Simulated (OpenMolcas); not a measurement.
# Tc⁴⁺ among point charges: CASSCF and CASPT2 levels and susceptibility

Aim: the splitting of the states of Tc⁴⁺ in the field of 6 point charges, its lowest levels with spin-orbit coupling and its magnetic susceptibility.

Program: OpenMolcas 26.06. Level of theory: state-averaged CASSCF and CASPT2, spin-orbit coupling by RASSI with atomic mean-field integrals. These are calculated values, not measurements, unless marked.

**1. What is computed**

| Quantity | Value |
| --- | --- |
| Species | Tc⁴⁺ (technetium, Z = 43, 39 electrons) |
| Basis | ANO-RCC-VDZP [6s5p3d1f], 43 functions |
| Scalar Hamiltonian | DKH2, point nucleus |
| Inactive shells | 1s 2s 2p 3s 3p 3d 4s 4p |
| Active space | 3 electrons in 5 orbitals (4d) |
| Some configurations of this space | 4d3 |
| Orbitals | optimised for each spin and parity, averaged over all roots |

Outer shells as boxes (Hund's rule):

4d3
```
4d [↑ ][↑ ][↑ ][  ][  ]
```

The ion sits among 6 point charges of -1 e arranged as a tetragonal octahedron (D4h), 1.92 Å from the ion, with the axial distance 1.709 Å.

Each step is its own input file, run in one work folder so that later steps find the files of earlier ones. Labels, J, g values, rates, χT and fits are worked out afterwards by a script from the matrices that RASSI stores. The input lists half of the charges; inversion (Group=XYZ) makes the rest.

**2. Basis and integrals**

The input, a.inp:

```
&GATEWAY
Coord
1

Tc 0.0 0.0 0.0
Basis=ANO-RCC-VDZP
Group=XYZ
NoMove
AngMom=0.0 0.0 0.0
AMFI
XField
3 Angstrom 0
1.920000 0.000000 0.000000 -1.000000
0.000000 1.920000 0.000000 -1.000000
0.000000 0.000000 1.708800 -1.000000
&SEWARD
```

Launch:

```bash
$ OMP_NUM_THREADS=1 MOLCAS_MEM=1689 MOLCAS_PROJECT=a pymolcas a.inp > a.log
```

What it wrote:

```text
Basis set label: TC.ANO-RCC...6S5P3D1F.

      Electronic valence basis set:
      ------------------
      Associated Effective Charge  43.000000 au
      Associated Actual Charge     43.000000 au
      Nuclear Model: Point charge

      Shell  nPrim  nBasis  Cartesian Spherical Contaminant
         s      21       6        X
         p      18       5        X
         d      13       3                 X
         f       6       1                 X
                  Relativistic Douglas-Kroll-Hess integrals:
                    - DKH order of Hamiltonian: 2
                    - DKH order of Properties : 0
                  Atomic mean-field integrals
```

**3. Reference wave functions, quartets of even parity, 10 roots**

The input, a.inp:

```
&RASSCF
FileOrb=start.orb
Symmetry=1
Spin=4
nActEl=3 0 0
Inactive=9 9
Ras2=5 0
CIRoot=10 10 1
SDav=10
CIMx=300
Iter=120 100
PrWF=0.3
OrbListing=Nothing
MaxOrb=0
>>> COPY $Project.JobIph JOB001
```

start.orb holds the contracted functions of the basis, ordered by shell, or the orbitals of the step before.

What it wrote (excerpt; [...] marks lines left out):

```text
[...]
      Number of active orbitals                  5
[...]
      Spin quantum number                      1.5
[...]
      Active orbitals                            5   0
[...]
      Number of CSFs                            10
      Number of root(s) required                10
[...]
      Convergence after  7 iterations
[...]
      Natural orbitals and occupation numbers for root  1
      sym 1:   1.000000   1.000000   0.000000   1.000000  -0.000000
      Natural orbitals and occupation numbers for root  2
      sym 1:  -0.000000   1.000000  -0.000000   1.000000   1.000000
      Natural orbitals and occupation numbers for root  3
      sym 1:   1.000000   0.158731   0.158731   0.841269   0.841269
::    RASSCF root number  1 Total energy:  -4286.08871646
::    RASSCF root number  2 Total energy:  -4286.06242312
::    RASSCF root number  3 Total energy:  -4286.05856132
[...]
::    RASSCF root number  7 Total energy:  -4286.03340600
::    RASSCF root number  8 Total energy:  -4285.98746951
::    RASSCF root number  9 Total energy:  -4285.98746951
::    RASSCF root number 10 Total energy:  -4285.97394619
```

**4. CASSCF: doublets of even parity, 40 roots**

The input, a.inp:

```
&RASSCF
FileOrb=start.orb
Symmetry=1
Spin=2
nActEl=3 0 0
Inactive=9 9
Ras2=5 0
CIRoot=40 40 1
SDav=40
CIMx=300
Iter=120 100
PrWF=0.3
OrbListing=Nothing
MaxOrb=0
>>> COPY $Project.JobIph JOB002
```

Launch:

```bash
$ OMP_NUM_THREADS=1 MOLCAS_MEM=1689 MOLCAS_PROJECT=a pymolcas a.inp > a.log
```

What it wrote (excerpt; [...] marks lines left out):

```text
[...]
      Number of active orbitals                  5
[...]
      Spin quantum number                      0.5
[...]
      Active orbitals                            5   0
[...]
      Number of CSFs                            40
      Number of root(s) required                40
[...]
      Convergence after  6 iterations
[...]
      Natural orbitals and occupation numbers for root  1
      sym 1:   1.042849   0.922440   0.025017   0.087254   0.922440
      Natural orbitals and occupation numbers for root  2
      sym 1:   0.050251   0.983704   0.048616   0.933724   0.983704
      Natural orbitals and occupation numbers for root  3
      sym 1:   0.015960   0.948866   0.076808   1.469092   0.489274
::    RASSCF root number  1 Total energy:  -4286.01399339
::    RASSCF root number  2 Total energy:  -4286.01210269
::    RASSCF root number  3 Total energy:  -4286.01151132
[...]
::    RASSCF root number 27 Total energy:  -4285.92585394
::    RASSCF root number 28 Total energy:  -4285.91921875
::    RASSCF root number 29 Total energy:  -4285.90716894
::    RASSCF root number 30 Total energy:  -4285.90716894
```

**5. RASSI: spin-orbit coupling between the states**

The input, a.inp:

```
&RASSI
NrOfJobIphs=2 10 40
1 2 3 4 5 6 7 8 9 10
1 2 3 4 5 6 7 8 9 10 11 12 13 14 15 16 17 18 19 20 21 22 23 24 25 26 27
28 29 30 31 32 33 34 35 36 37 38 39 40
IphNames
JOB001
JOB002
EJob
SpinOrbit
DIPRint=1.0
SOCoupling=1000.0
Subsets=2
Property=9
'ANGMOM' 1 'ANGMOM' 2 'ANGMOM' 3 'MLTPL  1' 1 'MLTPL  1' 2 'MLTPL  1' 3
'AMFI' 1 'AMFI' 2 'AMFI' 3
SOProperty=3
'ANGMOM' 1 'ANGMOM' 2 'ANGMOM' 3
```

What it wrote:

```text
SPIN-FREE ENERGIES:
  (Shifted by EMIN (a.u.) =      -4286.0887164569)

 SF State       Relative EMIN(au)   Rel lowest level(eV)    D:o, cm**(-1)      L_eff

     1             0.0000000000        0.0000000000              0.0000         3.0
     2             0.0262933369        0.7154781463           5770.7204         3.0
     3             0.0301551360        0.8205630536           6618.2874         2.9
     4             0.0301551360        0.8205630536           6618.2874         2.9
     5             0.0539531510        1.4681400303          11841.3479         2.9
     6             0.0539531510        1.4681400303          11841.3479         2.9
     7             0.0553104575        1.5050742220          12139.2423         3.0
    11             0.0747230697        2.0333183120          16399.8182         4.0
    12             0.0766137642        2.0847667282          16814.7776         4.0
    13             0.0772051415        2.1008589256          16944.5700         4.0
    14             0.0772051415        2.1008589256          16944.5700         4.0
    15             0.0792069971        2.1553321920          17383.9265         4.0
    16             0.0972232141        2.6455784317          21338.0291         4.0
    17             0.0983874244        2.6772582060          21593.5437         3.6
    18             0.0984617082        2.6792795734          21609.8471         3.8
    19             0.0984617082        2.6792795734          21609.8471         3.8
     8             0.1012469433        2.7550696791          22221.1355         1.4
     9             0.1012469433        2.7550696791          22221.1355         1.4
    20             0.1014074037        2.7594360295          22256.3525         4.5
    21             0.1014074037        2.7594360295          22256.3525         4.5
    22             0.1094321032        2.9777992269          24017.5705         4.4
    23             0.1109587678        3.0193418872          24352.6347         3.3
    10             0.1147702647        3.1230580020          25189.1615         1.0
    24             0.1190941380        3.2407165893          26138.1420         3.9
    25             0.1212772509        3.3001221175          26617.2799         3.6
    26             0.1214837250        3.3057405640          26662.5958         3.9
    27             0.1214837250        3.3057405640          26662.5958         3.9
    28             0.1242378285        3.3806835382          27267.0516         3.4
    29             0.1242378285        3.3806835382          27267.0516         3.4
    30             0.1376733007        3.7462813609          30215.7969         4.8
    31             0.1420130029        3.8643706738          31168.2515         3.8
    32             0.1420130029        3.8643706738          31168.2515         3.8
    33             0.1422456891        3.8707023882          31219.3202         3.9
    34             0.1531492762        4.1674041087          33612.3809         4.1
    35             0.1531492762        4.1674041087          33612.3809         4.1
    36             0.1611114680        4.3840663838          35359.8800         3.4
    37             0.1628625217        4.4317149834          35744.1919         3.7
    38             0.1694977026        4.6122674528          37200.4458         3.8
    39             0.1815475157        4.9401595712          39845.0741         3.0
    40             0.1815475157        4.9401595712          39845.0741         3.0
Eigenvalues of complex Hamiltonian:
   -----------------------------------
  (Shifted by EMIN (a.u.) =      -4286.0887164569)

 SO State       Relative EMIN(au)   Rel lowest level(eV)    D:o, cm**(-1)     J-value

     1            -0.0020466357        0.0000000000              0.0000         2.4
     2            -0.0020466357        0.0000000000              0.0000         2.4
     3            -0.0018344910        0.0057727512             46.5604         2.5
     4            -0.0018344910        0.0057727512             46.5604         2.5
     5             0.0235623165        0.6968550881           5620.5153         2.2
     6             0.0235623165        0.6968550881           5620.5153         2.2
     7             0.0250720719        0.7379376255           5951.8683         2.3
     8             0.0250720719        0.7379376255           5951.8683         2.3
     9             0.0268227304        0.7855754714           6336.0935         2.6
    10             0.0268227304        0.7855754714           6336.0935         2.6
    11             0.0295673905        0.8602614761           6938.4767         3.2
    12             0.0295673905        0.8602614761           6938.4767         3.2
    13             0.0303145400        0.8805924506           7102.4571         3.2
    14             0.0303145400        0.8805924506           7102.4571         3.2
    15             0.0313168105        0.9078656220           7322.4301         3.0
    16             0.0313168105        0.9078656220           7322.4301         3.0
    17             0.0480947184        1.3644157542          11004.7552         2.1
    18             0.0480947184        1.3644157542          11004.7552         2.1
    19             0.0515397339        1.4581594010          11760.8487         2.4
    20             0.0515397339        1.4581594010          11760.8487         2.4
    21             0.0543886350        1.5356819482          12386.1102         2.6
    22             0.0543886350        1.5356819482          12386.1102         2.6
    23             0.0553467595        1.5617538441          12596.3942         3.5
    24             0.0553467595        1.5617538441          12596.3942         3.5
    25             0.0562626011        1.5866751644          12797.3983         3.4
    26             0.0562626011        1.5866751644          12797.3983         3.4
    27             0.0582398308        1.6404783263          13231.3500         2.1
    28             0.0582398308        1.6404783263          13231.3500         2.1
    29             0.0731951372        2.0474329444          16513.6604         3.3
    30             0.0731951372        2.0474329444          16513.6604         3.3
    31             0.0749360173        2.0948047043          16895.7394         2.8
    32             0.0749360173        2.0948047043          16895.7394         2.8
    33             0.0751968019        2.1019010159          16952.9750         2.4
    34             0.0751968019        2.1019010159          16952.9750         2.4
    35             0.0785414316        2.1929130260          17687.0364         3.6
    36             0.0785414316        2.1929130260          17687.0364         3.6
    37             0.0802582823        2.2396309134          18063.8415         2.7
    38             0.0802582823        2.2396309134          18063.8415         2.7
    39             0.0945305146        2.6279981378          21196.2344         2.1
    40             0.0945305146        2.6279981378          21196.2344         2.1
    41             0.0966788130        2.6864563166          21667.7315         2.9
Weights of the five most important spin-orbit-free states for each spin-orbit state.

 SO State  Total energy (au)           Spin-free states, spin, and weights
 -------------------------------------------------------------------------------------------------------
    1        -0.002047       1 1.5  0.9411    2 1.5  0.0338    4 1.5  0.0095    3 1.5  0.0095   19 0.5  0.0018
    2        -0.002047       1 1.5  0.9411    2 1.5  0.0338    3 1.5  0.0095    4 1.5  0.0095   18 0.5  0.0018
    3        -0.001834       1 1.5  0.9552    4 1.5  0.0159    3 1.5  0.0159    2 1.5  0.0044   17 0.5  0.0030
    4        -0.001834       1 1.5  0.9552    3 1.5  0.0159    4 1.5  0.0159    2 1.5  0.0044   17 0.5  0.0030
    5         0.023562       2 1.5  0.8175    4 1.5  0.0715    3 1.5  0.0715    6 1.5  0.0105    5 1.5  0.0105
    6         0.023562       2 1.5  0.8175    4 1.5  0.0715    3 1.5  0.0715    6 1.5  0.0105    5 1.5  0.0105
    7         0.025072       2 1.5  0.5441    3 1.5  0.1812    4 1.5  0.1812    1 1.5  0.0472    7 1.5  0.0229
    8         0.025072       2 1.5  0.5441    3 1.5  0.1812    4 1.5  0.1812    1 1.5  0.0472    7 1.5  0.0229
    9         0.026823       3 1.5  0.3658    4 1.5  0.3658    2 1.5  0.2212    7 1.5  0.0264   12 0.5  0.0057
   10         0.026823       3 1.5  0.3658    4 1.5  0.3658    2 1.5  0.2212    7 1.5  0.0264   12 0.5  0.0057
   11         0.029567       3 1.5  0.3971    4 1.5  0.3971    2 1.5  0.1842    7 1.5  0.0094   13 0.5  0.0036
   12         0.029567       3 1.5  0.3971    4 1.5  0.3971    2 1.5  0.1842    7 1.5  0.0094   13 0.5  0.0036
```

Time for these steps: 15 s (1 thread of Intel Xeon Platinum 8259CL at 2.50GHz (Skylake/Cascade Lake), shared host).

Spin-free states, with their symmetry labels:

| state | degeneracy | E (cm-1) | free-ion L (%) |
| --- | --- | --- | --- |
| 4B1 | 1 | 0 | F (100) |
| 4B2 | 1 | 5771 | F (100) |
| 4E | 2 | 6618 | F (94) |
| 4E | 2 | 11841 | F (90) |
| 4A2 | 1 | 12139 | F (100) |
| 2B1 | 1 | 16400 | G (71) |
| 2A1 | 1 | 16815 | G (71) |
| 2E | 2 | 16945 | G (48) |
| 2A2 | 1 | 17384 | G (61) |
| 2A1 | 1 | 21338 | G (98) |
| 2B2 | 1 | 21594 | G (73) |
| 2E | 2 | 21610 | G (41) |
| 4E | 2 | 22221 | P (85) |
| 2E | 2 | 22256 | H (54) |
| 2B2 | 1 | 24018 | H (69) |
| 2A2 | 1 | 24353 | P (48) |
| 4A2 | 1 | 25189 | P (100) |
| 2A1 | 1 | 26138 | H (53) |
| 2B1 | 1 | 26617 | D (50) |
| 2E | 2 | 26663 | H (50) |
| 2E | 2 | 27267 | P (30) |
| 2A2 | 1 | 30216 | H (79) |
| 2E | 2 | 31168 | H (43) |
| 2A2 | 1 | 31219 | H (62) |

With spin-orbit coupling:

```csv
E (cm-1),Degeneracy,Label,2S+1,g
0.0,2,E1/2,4,0.03 0.03 4.46
46.6,2,E3/2,4,1.43 3.16 3.16
5621,2,E3/2,4,2.27 2.28 2.28
5952,2,E1/2,4,0.25 0.25 4.37
6336,2,E1/2,4,1.62 1.81 1.81
6938,2,E1/2,4,0.89 3.18 3.18
7102,2,E3/2,4,1.19 1.19 2.55
7322,2,E3/2,4,0.85 0.85 5.86
11005,2,E3/2,4,1.11 1.11 2.08
11761,2,E3/2,4,1.37 1.37 2.16
12386,2,E1/2,4,1.07 1.07 4.66
12596,2,E3/2,4,0.22 0.22 5.34
12797,2,E1/2,4,1.25 2.29 2.29
13231,2,E1/2,4,1.66 1.66 9.24
16514,2,E3/2,2,1.11 1.52 1.52
16896,2,E1/2,2,0.47 2.18 2.18
16953,2,E1/2,2,1.86 1.86 2.30
17687,2,E3/2,2,2.71 2.71 3.09
18064,2,E1/2,2,1.04 1.04 3.64
21196,2,E1/2,2,0.10 0.10 3.59
21668,2,E3/2,2,0.73 1.31 1.31
21825,2,E1/2,4,0.31 0.82 0.82
22061,2,E3/2,2,1.34 1.34 2.15
22150,2,E1/2,2,0.40 0.40 0.47
```

The table of states holds 24 of 37 computed; the rest, higher up, is left out. Principal g values are given for doublets only; a zero marks a field direction without first-order Zeeman splitting.

Powder χT (cm³ K/mol): 0.65 at 2 K, 0.69 at 5 K, 0.76 at 10 K, 0.89 at 20 K, 1.06 at 50 K, 1.12 at 100 K, 1.15 at 150 K, 1.17 at 200 K, 1.19 at 250 K, 1.20 at 300 K.

[end of part 1 of 2]
